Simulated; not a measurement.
# Isostructural YIn, LaIn, GdIn: table of trends, by script

A script is to give a table of trends; the system is isostructural YIn, LaIn, GdIn.

Program: an electronic-structure code through its Python package. Level of theory: DFT LDA, plane waves, PAW. These are calculated values, not measurements.

## (1) The structure

YIn Pm-3m: It takes space group Pm-3m (No. 221, cubic). Conventional cell: a = 3.810 Å, b = 3.810 Å, c = 3.810 Å, α = 90.00°, β = 90.00°, γ = 90.00°. Y (site symmetry m-3m) is surrounded by 8 In at 3.30 Å. In (site symmetry m-3m) has 8 Y at 3.30 Å as nearest neighbours.

LaIn Pm-3m: It takes space group Pm-3m (No. 221, cubic). The conventional cell has a = 3.954 Å, b = 3.954 Å, c = 3.954 Å, α = 90.00°, β = 90.00°, γ = 90.00°. La (site symmetry m-3m) has 8 In at 3.42 Å as nearest neighbours. In (site symmetry m-3m) is surrounded by 8 La at 3.42 Å.

GdIn Pm-3m: It takes space group Pm-3m (No. 221, cubic). The conventional cell has a = 3.830 Å, b = 3.830 Å, c = 3.830 Å, α = 90.00°, β = 90.00°, γ = 90.00°. Gd (site symmetry m-3m) is surrounded by 8 In at 3.32 Å. In (site symmetry m-3m) is surrounded by 8 Gd at 3.32 Å.

The script reads yin_yin.vasp:

```text
YIn
1.0
   3.81000000    0.00000000    0.00000000
   0.00000000    3.81000000    0.00000000
   0.00000000    0.00000000    3.81000000
Y In
1 1
Direct
   0.50000000    0.50000000    0.50000000
   0.00000000    0.00000000    0.00000000
```

Input file yin_lain.vasp:

```text
LaIn
1.0
   3.95407724    0.00000000    0.00000000
   0.00000000    3.95407724    0.00000000
   0.00000000    0.00000000    3.95407724
La In
1 1
Direct
   0.50000000    0.50000000    0.50000000
   0.00000000    0.00000000    0.00000000
```

Input file yin_gdin.cif:

```cif
data_GdIn
_cell_length_a 3.830000
_cell_length_b 3.830000
_cell_length_c 3.830000
_cell_angle_alpha 90.00000
_cell_angle_beta 90.00000
_cell_angle_gamma 90.00000
_symmetry_space_group_name_H-M 'P 1'
_symmetry_Int_Tables_number 1
loop_
_symmetry_equiv_pos_as_xyz
'x, y, z'
loop_
_atom_site_label
_atom_site_type_symbol
_atom_site_fract_x
_atom_site_fract_y
_atom_site_fract_z
Gd1 Gd    0.000000    0.000000    0.000000
In2 In    0.500000    0.500000    0.500000
```

## (2) The code

Input file trend.py:

```python
# -*- coding: utf-8 -*-
import warnings

import dft as az
from ase.io import read
import numpy as np

POLARISED = {'GdIn'}


def ground_state(name, crystal):
    calc = crystal.calculation()
    calc = calc.functional('lda')
    calc = calc.basis(470, xc_grid=2).kpoints(spacing=0.39)
    calc = calc.occupations('fermi_dirac', width=0.05)
    calc = calc.stress()
    calc = calc.band_table()
    if name in POLARISED:
        calc = calc.spin('collinear')
    calc = calc.relax(force_tolerance=0.01, max_steps=40, fix_cell=['shape'])
    return calc.run(threads=1, pin='off')


def volume_per_atom(outcome):
    return abs(np.linalg.det(outcome.lattice.cell_ang)) / len(outcome.lattice.sites)


def main():
    warnings.simplefilter('ignore')

    phases = {}
    atoms = read('yin_yin.vasp', format='vasp')
    yin = az.Crystal.from_ase(atoms)
    phases['YIn'] = yin
    atoms = read('yin_lain.vasp', format='vasp')
    lain = az.Crystal.from_ase(atoms)
    phases['LaIn'] = lain
    atoms = read('yin_gdin.cif')
    gdin = az.Crystal.from_ase(atoms).moments(Gd=7.0)
    phases['GdIn'] = gdin

    done = {}
    for name, crystal in phases.items():
        try:
            done[name] = ground_state(name, crystal)
        except az.NonConvergedError as error:
            print(name, 'did not converge:', str(error)[:120])

    rows = [(name, volume_per_atom(o), abs(o.report['magnetization_mub'])) for name, o in done.items()]
    print('  compound  V (A^3/atom)  M (muB/cell)')
    for row in rows:
        print(f'{str(row[0]):>10}  {row[1]:12.3f}  {row[2]:12.2f}')


if __name__ == '__main__':
    main()
```

## (3) The input behind the calls

The engine receives this input (first run):

```yaml
crystal:
  lattice:
    - [3.81, 0.0, 0.0]
    - [0.0, 3.81, 0.0]
    - [0.0, 0.0, 3.81]
  atoms:
    - { symbol: "Y", position: [0.5, 0.5, 0.5] }
    - { symbol: In, position: [0.0, 0.0, 0.0] }
basis:
  ecutwfc: 470.0
  xc_grid: 2
kpoints:
  mp_grid:
    kspacing: 0.39
hamiltonian:
  xc: lda
scf:
  occupations:
    method: fermi_dirac
    width: 0.05
relax:
  f_tol: 0.01
  max_steps: 40
  cell:
    fix: [shape]
output:
  stress: true
  eigenvalues: true
```

## (4) Running it

Started as:

```sh
$ python trend.py
```

Standard output:

```text
  compound  V (A^3/atom)  M (muB/cell)
       YIn        24.775          0.00
      LaIn        28.683          0.00
      GdIn        25.353          7.17
```

It took 17 s on 1 thread of AMD EPYC 7R43 (Zen 3), shared host; peak memory 0.54 GiB.

## (5) Inputs of later runs

The engine's inputs for the other runs:

Run 2, against run 1:

```diff
@@ -3,3 +3,3 @@
-    - [3.81, 0.0, 0.0]
-    - [0.0, 3.81, 0.0]
-    - [0.0, 0.0, 3.81]
+    - [3.95407724, 0.0, 0.0]
+    - [0.0, 3.95407724, 0.0]
+    - [0.0, 0.0, 3.95407724]
@@ -7 +7 @@
-    - { symbol: "Y", position: [0.5, 0.5, 0.5] }
+    - { symbol: La, position: [0.5, 0.5, 0.5] }
```

Run 3, against run 1:

```diff
@@ -3,3 +3,3 @@
-    - [3.81, 0.0, 0.0]
-    - [0.0, 3.81, 0.0]
-    - [0.0, 0.0, 3.81]
+    - [3.83, 0.0, 0.0]
+    - [0.0, 3.83, 0.0]
+    - [0.0, 0.0, 3.83]
@@ -7,2 +7,2 @@
-    - { symbol: "Y", position: [0.5, 0.5, 0.5] }
-    - { symbol: In, position: [0.0, 0.0, 0.0] }
+    - { symbol: Gd, position: [0.0, 0.0, 0.0] }
+    - { symbol: In, position: [0.49999999999999994, 0.49999999999999994, 0.49999999999999994] }
@@ -16,0 +17,4 @@
+magnetization:
+  spin_polarized: true
+  per_species:
+    Gd: 7.0
```

A comment line of the script is reworded here; the code is as run.

## (6) The engine's runs

The 3 runs, in the order started:

```tsv
run	system	spin polarised	energy (eV/atom)	final volume (Å³/atom)	pressure (GPa)	moment (μB/cell)	SCF cycles in all	CPU time (s)
1	YIn (2 atoms)	not set	-4601.9462	24.77	-0.02	0.00	26	3.3
2	LaIn (2 atoms)	not set	-5767.1897	28.68	0.00	0.00	26	3.9
3	GdIn (2 atoms)	yes	-7292.5610	25.35	-0.02	7.17	39	8.7
```

Energies are free energies F = E - TS of the smeared occupations. Totals carry meaning only in balanced differences at one level of theory.

## (7) How the relaxation of run 2 went

Step by step:

| step | energy from step 1 (eV/cell) | largest force component (eV/Å) | pressure (GPa) | volume (Å³) |
| --- | --- | --- | --- | --- |
| 1 | 0.0000 | 0.0000 | -3.66 | 61.82 |
| 2 | -0.0518 | 0.0000 | 0.96 | 56.45 |
| 3 | -0.0544 | 0.0000 | -0.12 | 57.48 |
| 4 | -0.0544 | 0.0000 | 0.00 | 57.37 |
| 5 | -0.0543 | 0.0000 | 0.00 | 57.37 |

Step 1 is the start. Step 5 repeats the geometry before it on a plane-wave basis chosen anew for that cell, so its energy need not be comparable with the rows above.

|  | before | after | change |
| --- | --- | --- | --- |
| a (Å) | 3.954 | 3.857 | -2.5 % |
| b (Å) | 3.954 | 3.857 | -2.5 % |
| c (Å) | 3.954 | 3.857 | -2.5 % |
| volume (Å³/atom) | 30.91 | 28.68 | -7.2 % |
| shortest distance (Å) | 3.424 | 3.340 | -2.5 % |
| space group (0.01 Å) | Pm-3m | Pm-3m | same |

The run keeps the 48 symmetry operations of the start, so it could not have lowered the symmetry.

## (8) Path of the relaxation of run 3

Step by step:

| step | E - E(step 1) (eV/cell) | largest force component (eV/Å) | pressure (GPa) | volume (Å³) |
| --- | --- | --- | --- | --- |
| 1 | 0.0000 | 0.0000 | -5.30 | 56.18 |
| 2 | -0.0935 | 0.0000 | 1.76 | 49.40 |
| 3 | -0.1001 | 0.0000 | -0.30 | 50.93 |
| 4 | -0.1004 | 0.0000 | -0.01 | 50.71 |
| 5 | -0.0999 | 0.0000 | -0.02 | 50.71 |

Step 1 is the start. Step 5 repeats the geometry before it on a plane-wave basis chosen anew for that cell, so its energy need not be comparable with the rows above.

|  | before | after | change |
| --- | --- | --- | --- |
| a (Å) | 3.830 | 3.701 | -3.4 % |
| b (Å) | 3.830 | 3.701 | -3.4 % |
| c (Å) | 3.830 | 3.701 | -3.4 % |
| volume (Å³/atom) | 28.09 | 25.35 | -9.7 % |
| shortest distance (Å) | 3.317 | 3.205 | -3.4 % |
| space group (0.01 Å) | Pm-3m | Pm-3m | same |

The run keeps the 48 symmetry operations of the start, so it could not have lowered the symmetry.

## (9) What came out

| quantity | value |
| --- | --- |
| runs compared | 3 |
| YIn (run 1): relaxed volume, space group | 24.77 Å³/atom, Pm-3m |
| LaIn (run 2): relaxed volume, space group | 28.68 Å³/atom, Pm-3m |
| GdIn (run 3): relaxed volume, space group | 25.35 Å³/atom, Pm-3m |

By relaxed volume an atom the order is YIn (run 1) < GdIn (run 3) < LaIn (run 2). In run 2, the volume shrank by 7.2 % over 3 moves, and the space group stayed Pm-3m. In run 3, the volume shrank by 9.7 % over 3 moves, and the space group stayed Pm-3m. Open f shells: without a Hubbard U, without spin-orbit coupling; the state reached hangs on the start and needn't be the lowest. For the metals among these cells the mesh is coarse, so their volumes and pressures are rough. Atoms and volume are relaxed with the cell's shape held, which in cells of lower than cubic symmetry can hide stresses and shift volumes. Magnetic phases start from parallel moments and may not end in their lowest magnetic state.
